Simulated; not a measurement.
# Si₂GeH (doublet): correlated methods under varied settings at a displaced geometry (v2)

Aim: run Si₂GeH (doublet) at one geometry under a spread of methods and options, and see what each costs and gives.

Computed with an electronic-structure code, Gaussian basis. Level: the settings change from run to run.

23 further runs of the same task are left out: 9 that didn't finish, 14 set aside as unsound or not needed. Runs told in other sessions of the task aren't counted.

### 1 The geometry

The geometry is a PBE0/def2-TZVP stationary point (not a proven minimum) with its atoms shifted at random (size 0.100 Å). No spin-orbit coupling is included. The filled d shell of Ge may be among the frozen orbitals whatever the setting's name suggests.

4 atoms, charge 0, spin multiplicity 2.

Atoms are counted from 1 here; the program's logs count them from 0.

Bond lengths: Ge1–Si2 2.303 Å, Si2–Si3 2.174 Å, Si2–H4 1.700 Å, Si3–H4 1.623 Å. Angles: Ge1–Si2–Si3 164.3°, Ge1–Si2–H4 117.3°, Si3–Si2–H4 47.6°, Si2–Si3–H4 50.7°, Si2–H4–Si3 81.7°.

Coordinates:

```xyz
4
charge 0, multiplicity 2
Ge    0.0642   -0.2046    2.4908
Si   -0.1003   -0.4873    0.2112
Si   -0.0241   -0.2074   -1.9434
H     0.0602    0.8993   -0.7586
```

### 2 CISDT/STO-3G

File in.yaml:

```yaml
crystal:
  periodic: [false, false, false]
  atoms:
    - {symbol: Ge, position_ang: [0.064246, -0.204595, 2.490758]}
    - {symbol: Si, position_ang: [-0.100283, -0.487270, 0.211212]}
    - {symbol: Si, position_ang: [-0.024137, -0.207386, -1.943387]}
    - {symbol: H, position_ang: [0.060174, 0.899251, -0.758583]}
basis:
  gaussian: {orbitals: STO-3G}
magnetization: {spin_polarized: false, initial_magnetization: 1}
correlation: {active_space: {ras: {orbitals: [11, 1, 6], electrons: 23, max_holes: 3, max_particles: 3}, fixed_orbitals: true}}
```

Launch:

```
dft run in.yaml --threads 1 --pin off --events-out ev --progress --plain --max-ram 2393MiB
```

Output:

```text
Functional definition: HF
  name "HF"
  cite "Fock, Z. Phys. 61, 126 (1930) doi:10.1007/BF01340294"
  parent pbe
  exchange = exact_x
  correlation = 0
377 factors; integrals over basis functions are off by at most 1.9e-5 eV
mean field evaluation 1: about -71381.6966 eV, gradient 1.5e1 eV
mean field evaluation 2: about -71381.7158 eV, gradient 1.5e1 eV
mean field evaluation 4: about -71383.4136 eV, gradient 3.0e0 eV
mean field evaluation 8: about -71383.5909 eV, gradient 9.5e-2 eV
mean field evaluation 16: about -71383.1989 eV, gradient 1.7e0 eV
mean field evaluation 32: about -71383.5888 eV, gradient 2.1e-1 eV
mean field evaluation 64: about -71381.9968 eV, gradient 1.3e1 eV
mean field -71383.59073086 eV, -2623.2985738235 hartree, gradient 3.3e-6 eV, S^2 0.750000; 7 other end points of the search recorded, 0 dependent functions left out
reference -71383.59073086 eV, -2623.2985738235 hartree; 31, 30 occupied and 6, 7 virtual orbitals, 377 factors
state -71387.62890599 eV, -2623.4469740224 hartree
Total energy: -71387.62890599 eV, -2623.4469740224 hartree
```


From the report: 258,804 determinants.

### 3 MP2 on UHF/cc-pVDZ

File in.yaml:

```yaml
crystal:
  periodic: [false, false, false]
  atoms:
    - {symbol: Ge, position_ang: [0.064246, -0.204595, 2.490758]}
    - {symbol: Si, position_ang: [-0.100283, -0.487270, 0.211212]}
    - {symbol: Si, position_ang: [-0.024137, -0.207386, -1.943387]}
    - {symbol: H, position_ang: [0.060174, 0.899251, -0.758583]}
basis:
  gaussian: {orbitals: cc-pVDZ}
magnetization: {spin_polarized: true, initial_magnetization: 1}
correlation: {method: mp2, electrons: outside_noble_gas}
```

Launched as before.

Output:

```text
Functional definition: HF
  name "HF"
  cite "Fock, Z. Phys. 61, 126 (1930) doi:10.1007/BF01340294"
  parent pbe
  exchange = exact_x
  correlation = 0
742 factors; integrals over basis functions are off by at most 1.5e-3 eV
mean field evaluation 1: about -72208.5534 eV, gradient 8.1e0 eV
mean field evaluation 2: about -72208.5593 eV, gradient 8.1e0 eV
mean field evaluation 4: about -72209.6912 eV, gradient 2.0e0 eV
mean field evaluation 8: about -72209.8364 eV, gradient 3.7e-1 eV
mean field evaluation 16: about -72210.0597 eV, gradient 1.3e-3 eV
mean field evaluation 32: about -72209.9058 eV, gradient 1.5e-6 eV
mean field evaluation 64: about -72210.0461 eV, gradient 7.0e-1 eV
mean field evaluation 96: about -72209.4141 eV, gradient 1.7e0 eV
mean field evaluation 128: about -72209.8204 eV, gradient 3.2e-1 eV
mean field evaluation 160: about -72209.7362 eV, gradient 1.7e0 eV
mean field -72210.05969100 eV, -2653.6707479078 hartree, gradient 2.8e-6 eV, S^2 1.370391; 19 other end points of the search recorded, 0 dependent functions left out
24 core orbitals not correlated: weight in the atoms' cores, before any rotation towards them, 1.000 or more for the frozen orbitals, at most 0.000 for the correlated occupied ones
reference -72210.05969100 eV, -2653.6707479078 hartree; 7, 6 occupied and 37, 38 virtual orbitals, 742 factors
second order -6.11439067 eV of doubles, -0.00000000 eV of singles
Total energy: -72216.17408167 eV, -2653.8954476206 hartree
```


From the report: ⟨S²⟩ of the determinant 1.370 (pure doublet: 0.75). The determinant of MP2 (⟨S²⟩ 1.37) is far from a pure spin state, so its energy mixes those of several spin states; that is harmless only where they are near-degenerate.

### 4 BCCD/cc-pVDZ

in.yaml, as its differences from that of step 3:

```diff
@@ -9,3 +9,5 @@
   gaussian: {orbitals: cc-pVDZ}
-magnetization: {spin_polarized: true, initial_magnetization: 1}
-correlation: {method: mp2, electrons: outside_noble_gas}
+magnetization: {spin_polarized: false, initial_magnetization: 1}
+hamiltonian: {xc: {name: PBE0}}
+correlation: {method: bccd, electrons: outside_noble_gas, diis_vectors: 12}
+output: {forces: true}
```

Same command.

Output:

```text
Functional definition: PBE0
  name "PBE0"
  cite "Adamo & Barone, J. Chem. Phys. 110, 6158 (1999) doi:10.1063/1.478522"
  cite "Perdew, Burke & Ernzerhof, Phys. Rev. Lett. 77, 3865 (1996) doi:10.1103/PhysRevLett.77.3865"
  parent pbe
  parameter a = 0.25
  parameter kappa = 0.804
  parameter beta = 0.06672455060314922
  exchange = (1 - a)*pbe_x(kappa = kappa, mu = beta*pi^2/3) + a*exact_x
  correlation = pbe_c(beta = beta)
742 factors; integrals over basis functions are off by at most 1.5e-3 eV
mean field evaluation 1: about -72270.3490 eV, gradient 1.7e1 eV
mean field evaluation 2: about -72270.4196 eV, gradient 1.7e1 eV
mean field evaluation 4: about -72271.2771 eV, gradient 1.1e1 eV
mean field evaluation 8: about -72271.9197 eV, gradient 1.3e0 eV
mean field evaluation 16: about -72271.9285 eV, gradient 1.3e-3 eV
mean field evaluation 32: about -72271.8772 eV, gradient 8.1e-1 eV
mean field -72271.92851825 eV, -2655.9443853730 hartree, gradient 6.1e-6 eV, S^2 0.750000; 3 other end points of the search recorded, 0 dependent functions left out
unrestricted determinant -72210.05969100 eV, -2653.6707479078 hartree, S^2 1.3704
24 core orbitals not correlated: weight in the atoms' cores, before any rotation towards them, 1.000 or more for the frozen orbitals, at most 0.000 for the correlated occupied ones
reference -72209.10652242 eV, -2653.6357196085 hartree; 7, 6 occupied and 37, 38 virtual orbitals, 742 factors
second order -7.31921146 eV of doubles, -0.31576542 eV of singles
cycle   1  -7.70338902 eV  change   -7.3e-2 eV  update   1.3e-1
cycle   2  -8.01917226 eV  change   -3.2e-1 eV  update   4.9e-2
cycle   3  -8.12763801 eV  change   -1.1e-1 eV  update   1.9e-2
cycle   4  -8.13608375 eV  change   -8.4e-3 eV  update   9.6e-3
cycle   5  -8.13779381 eV  change   -1.7e-3 eV  update   7.2e-3
cycle   6  -8.13851756 eV  change   -7.2e-4 eV  update   5.8e-3
cycle   7  -8.13972053 eV  change   -1.2e-3 eV  update   4.6e-3
cycle   8  -8.14037410 eV  change   -6.5e-4 eV  update   3.1e-3
cycle   9  -8.14029846 eV  change    7.6e-5 eV  update   2.0e-3
cycle  10  -8.14075033 eV  change   -4.5e-4 eV  update   1.1e-3
cycle  11  -8.14053646 eV  change    2.1e-4 eV  update   5.8e-4
cycle  12  -8.14035736 eV  change    1.8e-4 eV  update   2.8e-4
cycle  13  -8.14053281 eV  change   -1.8e-4 eV  update   1.5e-4
cycle  14  -8.14039137 eV  change    1.4e-4 eV  update   8.4e-5
cycle  15  -8.14041468 eV  change   -2.3e-5 eV  update   4.6e-5
cycle  16  -8.14041592 eV  change   -1.2e-6 eV  update   2.2e-5
cycle  17  -8.14042042 eV  change   -4.5e-6 eV  update   1.2e-5
cycle  18  -8.14042520 eV  change   -4.8e-6 eV  update   7.9e-6
cycle  19  -8.14042239 eV  change    2.8e-6 eV  update   5.9e-6
cycle  20  -8.14042236 eV  change    3.4e-8 eV  update   4.2e-6
cycle  21  -8.14042253 eV  change   -1.7e-7 eV  update   3.1e-6
cycle  22  -8.14042275 eV  change   -2.2e-7 eV  update   2.3e-6
cycle  23  -8.14042281 eV  change   -6.0e-8 eV  update   1.6e-6
cycle  24  -8.14042226 eV  change    5.5e-7 eV  update   1.1e-6
cycle  25  -8.14042249 eV  change   -2.3e-7 eV  update   6.2e-7
cycle  26  -8.14042250 eV  change   -1.1e-8 eV  update   3.9e-7
cycle  27  -8.14042257 eV  change   -6.7e-8 eV  update   2.3e-7
the calculation of the forces begins
mean field evaluation 64: about -72271.8799 eV, gradient 2.5e-1 eV
Total energy: -72217.24694499 eV, -2653.9348746202 hartree
Atom 0 at     0.064246    -0.204595     2.490758 Å, force     0.047176     0.092960     0.578346 eV/Å
Atom 1 at    -0.100283    -0.487270     0.211212 Å, force    -0.093925    -0.439088    -0.233485 eV/Å
Atom 2 at    -0.024137    -0.207386    -1.943387 Å, force    -0.013066    -0.258329    -0.449087 eV/Å
Atom 3 at     0.060174     0.899251    -0.758583 Å, force     0.059815     0.604457     0.104226 eV/Å
Dipole moment:     0.004351     0.001614     0.062505 e Å
```


From the report: correlation -8.1404 eV; largest double amplitude 0.12.

### 5 CISD/cc-pVDZ

in.yaml, as its differences from that of step 4:

```diff
@@ -10,4 +10,3 @@
 magnetization: {spin_polarized: false, initial_magnetization: 1}
-hamiltonian: {xc: {name: PBE0}}
-correlation: {method: bccd, electrons: outside_noble_gas, diis_vectors: 12}
-output: {forces: true}
+correlation: {active_space: {ras: {orbitals: [6, 1, 37], electrons: 13, max_holes: 2, max_particles: 2}, fixed_orbitals: true}}
+accuracy: high
```

Launched as before.

Output:

```text
Functional definition: HF
  name "HF"
  cite "Fock, Z. Phys. 61, 126 (1930) doi:10.1007/BF01340294"
  parent pbe
  exchange = exact_x
  correlation = 0
1396 factors; integrals over basis functions are off by at most 4.4e-9 eV
mean field evaluation 1: about -72208.5465 eV, gradient 1.0e1 eV
mean field evaluation 2: about -72208.5645 eV, gradient 1.0e1 eV
mean field evaluation 4: about -72209.6444 eV, gradient 2.4e0 eV
mean field evaluation 8: about -72209.7264 eV, gradient 1.1e-1 eV
mean field evaluation 16: about -72209.7266 eV, gradient 8.8e-8 eV
mean field evaluation 32: about -72208.3500 eV, gradient 4.2e-1 eV
mean field -72209.72663579 eV, -2653.6585083547 hartree, gradient 8.8e-8 eV, S^2 0.750000; 7 other end points of the search recorded, 0 dependent functions left out
reference -72209.72663579 eV, -2653.6585083547 hartree; 31, 30 occupied and 37, 38 virtual orbitals, 1396 factors
state -72216.44832030 eV, -2653.9055257041 hartree
Total energy: -72216.44832030 eV, -2653.9055257041 hartree
```


From the report: 128,582 determinants.

### 6 BCCD on ROHF/cc-pVDZ

in.yaml, as its differences from that of step 5:

```diff
@@ -10,3 +10,4 @@
 magnetization: {spin_polarized: false, initial_magnetization: 1}
-correlation: {active_space: {ras: {orbitals: [6, 1, 37], electrons: 13, max_holes: 2, max_particles: 2}, fixed_orbitals: true}}
+correlation: {method: bccd, electrons: outside_noble_gas, diis_vectors: 2}
 accuracy: high
+output: {forces: true}
```

Same command.

Output:

```text
Functional definition: HF
  name "HF"
  cite "Fock, Z. Phys. 61, 126 (1930) doi:10.1007/BF01340294"
  parent pbe
  exchange = exact_x
  correlation = 0
1396 factors; integrals over basis functions are off by at most 4.4e-9 eV
mean field evaluation 1: about -72208.5465 eV, gradient 1.0e1 eV
mean field evaluation 2: about -72208.5645 eV, gradient 1.0e1 eV
mean field evaluation 4: about -72209.6444 eV, gradient 2.4e0 eV
mean field evaluation 8: about -72209.7264 eV, gradient 1.1e-1 eV
mean field evaluation 16: about -72209.7266 eV, gradient 8.8e-8 eV
mean field evaluation 32: about -72208.2946 eV, gradient 1.7e0 eV
mean field evaluation 64: about -72209.1619 eV, gradient 8.6e-1 eV
mean field evaluation 96: about -72208.3529 eV, gradient 7.5e-3 eV
mean field evaluation 128: about -72208.2159 eV, gradient 3.2e0 eV
mean field evaluation 160: about -72206.7518 eV, gradient 3.3e-2 eV
mean field evaluation 192: about -72206.1900 eV, gradient 5.7e-2 eV
mean field evaluation 224: about -72205.5786 eV, gradient 1.2e0 eV
mean field evaluation 256: about -72205.7200 eV, gradient 2.0e0 eV
mean field evaluation 288: about -72209.0642 eV, gradient 1.0e-3 eV
mean field evaluation 320: about -72206.7658 eV, gradient 1.3e0 eV
mean field evaluation 352: about -72206.1900 eV, gradient 1.6e-3 eV
mean field evaluation 384: about -72205.4298 eV, gradient 3.0e0 eV
mean field -72209.72663579 eV, -2653.6585083547 hartree, gradient 8.8e-8 eV, S^2 0.750000; 10 other end points of the search recorded, 0 dependent functions left out
mean field evaluation 416: about -72210.0598 eV, gradient 1.7e-4 eV
mean field evaluation 448: about -72209.9000 eV, gradient 2.5e-1 eV
mean field evaluation 480: about -72209.8066 eV, gradient 3.5e-1 eV
mean field evaluation 512: about -72210.0087 eV, gradient 1.4e0 eV
mean field evaluation 544: about -72209.8077 eV, gradient 2.2e0 eV
mean field evaluation 576: about -72209.4146 eV, gradient 1.7e0 eV
mean field evaluation 608: about -72209.6097 eV, gradient 3.6e-3 eV
determinant -72209.72663579 eV, -2653.6585083547 hartree, with singles and doubles -72217.47384673 eV, -2653.9432131055 hartree
determinant -72209.06424863 eV, -2653.6341660756 hartree, with singles and doubles -72216.89939463 eV, -2653.9221023800 hartree
determinant -72208.35288280 eV, -2653.6080238634 hartree, with singles and doubles -72215.95778039 eV, -2653.8874986949 hartree
determinant -72206.75179759 eV, -2653.5491850672 hartree, with singles and doubles -72214.95675873 eV, -2653.8507118277 hartree
determinant -72209.65608120 eV, -2653.6559155213 hartree, with singles and doubles -72217.46532745 eV, -2653.9429000277 hartree
determinant -72209.65608120 eV, -2653.6559155213 hartree, with singles and doubles -72217.46688436 eV, -2653.9429572431 hartree
determinant -72209.72663579 eV, -2653.6585083547 hartree, with singles and doubles -72217.47545676 eV, -2653.9432722730 hartree
unrestricted determinant -72210.05976727 eV, -2653.6707507106 hartree, S^2 1.3704
24 core orbitals not correlated: weight in the atoms' cores, before any rotation towards them, 1.000 or more for the frozen orbitals, at most 0.000 for the correlated occupied ones
reference -72209.72663579 eV, -2653.6585083547 hartree; 7, 6 occupied and 37, 38 virtual orbitals, 1396 factors
second order -6.64728141 eV of doubles, -0.04921706 eV of singles
cycle   1  -7.71245449 eV  change    3.6e-2 eV  update   1.5e-2
cycle   2  -7.72391992 eV  change   -1.1e-2 eV  update   5.9e-3
cycle   3  -7.72056009 eV  change    3.4e-3 eV  update   4.2e-3
cycle   4  -7.71849299 eV  change    2.1e-3 eV  update   3.6e-3
cycle   5  -7.72039824 eV  change   -1.9e-3 eV  update   3.0e-3
cycle   6  -7.72023482 eV  change    1.6e-4 eV  update   2.2e-3
cycle   7  -7.72109106 eV  change   -8.6e-4 eV  update   1.4e-3
cycle   8  -7.72087838 eV  change    2.1e-4 eV  update   8.7e-4
cycle   9  -7.72128451 eV  change   -4.1e-4 eV  update   5.6e-4
cycle  10  -7.72116862 eV  change    1.2e-4 eV  update   3.9e-4
cycle  11  -7.72123562 eV  change   -6.7e-5 eV  update   2.9e-4
cycle  12  -7.72125542 eV  change   -2.0e-5 eV  update   2.4e-4
cycle  13  -7.72125382 eV  change    1.6e-6 eV  update   2.0e-4
cycle  14  -7.72128300 eV  change   -2.9e-5 eV  update   1.8e-4
cycle  15  -7.72129078 eV  change   -7.8e-6 eV  update   1.5e-4
cycle  16  -7.72129232 eV  change   -1.5e-6 eV  update   1.3e-4
cycle  17  -7.72130022 eV  change   -7.9e-6 eV  update   1.1e-4
cycle  18  -7.72129241 eV  change    7.8e-6 eV  update   8.6e-5
cycle  19  -7.72128863 eV  change    3.8e-6 eV  update   7.1e-5
cycle  20  -7.72127644 eV  change    1.2e-5 eV  update   5.3e-5
cycle  21  -7.72127228 eV  change    4.2e-6 eV  update   4.1e-5
cycle  22  -7.72126674 eV  change    5.5e-6 eV  update   3.2e-5
cycle  23  -7.72126254 eV  change    4.2e-6 eV  update   2.7e-5
cycle  24  -7.72126060 eV  change    1.9e-6 eV  update   2.2e-5
cycle  25  -7.72125930 eV  change    1.3e-6 eV  update   2.0e-5
cycle  26  -7.72125761 eV  change    1.7e-6 eV  update   1.7e-5
cycle  27  -7.72125730 eV  change    3.2e-7 eV  update   1.5e-5
cycle  28  -7.72125706 eV  change    2.4e-7 eV  update   1.3e-5
cycle  29  -7.72125805 eV  change   -9.9e-7 eV  update   1.1e-5
cycle  30  -7.72125830 eV  change   -2.5e-7 eV  update   8.3e-6
cycle  31  -7.72125951 eV  change   -1.2e-6 eV  update   6.3e-6
cycle  32  -7.72126001 eV  change   -5.0e-7 eV  update   5.1e-6
cycle  33  -7.72126080 eV  change   -8.0e-7 eV  update   3.8e-6
cycle  34  -7.72126073 eV  change    7.4e-8 eV  update   3.3e-6
cycle  35  -7.72126137 eV  change   -6.4e-7 eV  update   2.6e-6
cycle  36  -7.72126173 eV  change   -3.6e-7 eV  update   2.3e-6
cycle  37  -7.72126148 eV  change    2.5e-7 eV  update   2.1e-6
cycle  38  -7.72126177 eV  change   -2.9e-7 eV  update   1.7e-6
cycle  39  -7.72126172 eV  change    4.9e-8 eV  update   1.4e-6
cycle  40  -7.72126128 eV  change    4.4e-7 eV  update   1.1e-6
cycle  41  -7.72126144 eV  change   -1.6e-7 eV  update   8.6e-7
cycle  42  -7.72126143 eV  change    4.8e-9 eV  update   6.5e-7
cycle  43  -7.72126133 eV  change    9.9e-8 eV  update   5.4e-7
cycle  44  -7.72126122 eV  change    1.2e-7 eV  update   4.6e-7
cycle  45  -7.72126109 eV  change    1.3e-7 eV  update   3.8e-7
cycle  46  -7.72126114 eV  change   -5.5e-8 eV  update   3.0e-7
cycle  47  -7.72126111 eV  change    3.5e-8 eV  update   2.7e-7
cycle  48  -7.72126150 eV  change   -4.0e-7 eV  update   2.9e-7
cycle  49  -7.72126141 eV  change    9.3e-8 eV  update   2.2e-7
cycle  50  -7.72126153 eV  change   -1.2e-7 eV  update   1.8e-7
cycle  51  -7.72126149 eV  change    3.9e-8 eV  update   1.3e-7
cycle  52  -7.72126152 eV  change   -3.4e-8 eV  update   9.5e-8
cycle  53  -7.72126150 eV  change    2.2e-8 eV  update   6.7e-8
cycle  54  -7.72126151 eV  change   -1.3e-8 eV  update   5.4e-8
cycle  55  -7.72126151 eV  change    5.3e-9 eV  update   4.4e-8
cycle  56  -7.72126151 eV  change   -6.2e-9 eV  update   3.7e-8
cycle  57  -7.72126151 eV  change    1.5e-9 eV  update   3.0e-8
cycle  58  -7.72126151 eV  change   -3.0e-9 eV  update   2.5e-8
cycle  59  -7.72126151 eV  change   9.3e-10 eV  update   2.1e-8
cycle  60  -7.72126151 eV  change  -5.5e-10 eV  update   1.8e-8
cycle  61  -7.72126151 eV  change   7.2e-10 eV  update   1.6e-8
cycle  62  -7.72126151 eV  change   2.1e-10 eV  update   1.5e-8
cycle  63  -7.72126151 eV  change   7.2e-10 eV  update   1.3e-8
cycle  64  -7.72126151 eV  change   2.9e-10 eV  update   1.2e-8
cycle  65  -7.72126151 eV  change   6.5e-10 eV  update   1.0e-8
cycle  66  -7.72126151 eV  change   1.3e-10 eV  update   9.1e-9
cycle  67  -7.72126151 eV  change   4.4e-10 eV  update   7.8e-9
cycle  68  -7.72126151 eV  change  -1.1e-11 eV  update   6.6e-9
cycle  69  -7.72126151 eV  change   2.4e-10 eV  update   5.6e-9
cycle  70  -7.72126151 eV  change  -8.8e-11 eV  update   4.7e-9
cycle  71  -7.72126151 eV  change   1.2e-10 eV  update   4.0e-9
cycle  72  -7.72126151 eV  change  -8.5e-11 eV  update   3.5e-9
cycle  73  -7.72126151 eV  change   5.1e-11 eV  update   3.1e-9
cycle  74  -7.72126151 eV  change  -8.4e-11 eV  update   2.8e-9
cycle  75  -7.72126151 eV  change   2.5e-11 eV  update   2.5e-9
cycle  76  -7.72126151 eV  change  -7.7e-11 eV  update   2.2e-9
cycle  77  -7.72126151 eV  change   1.3e-12 eV  update   2.0e-9
cycle  78  -7.72126151 eV  change  -8.6e-11 eV  update   1.8e-9
cycle  79  -7.72126151 eV  change  -7.9e-12 eV  update   1.5e-9
the calculation of the forces begins
Total energy: -72217.44789730 eV, -2653.9422594816 hartree
Atom 0 at     0.064246    -0.204595     2.490758 Å, force     0.045797     0.090410     0.561714 eV/Å
Atom 1 at    -0.100283    -0.487270     0.211212 Å, force    -0.091655    -0.432456    -0.231990 eV/Å
Atom 2 at    -0.024137    -0.207386    -1.943387 Å, force    -0.013570    -0.258411    -0.432782 eV/Å
Atom 3 at     0.060174     0.899251    -0.758583 Å, force     0.059428     0.600457     0.103058 eV/Å
Dipole moment:     0.004414     0.001706     0.063719 e Å
```


From the report: correlation -7.7213 eV; largest double amplitude 0.12.

[end of part 1 of 2]

Cost: 9 timed runs behind this (inputs of 4 atoms) took 3.2 to 76 s of wall time each (median 13 s), on one thread of Arm Neoverse V2. For example: MP2/STO-3G, 3.2 s; MP2/cc-pVDZ, 13 s; BCCD/cc-pVDZ (2 runs), 22 to 76 s each. This isn't a like-for-like benchmark. The hosts were shared, so the times are rough. The program was a development build.
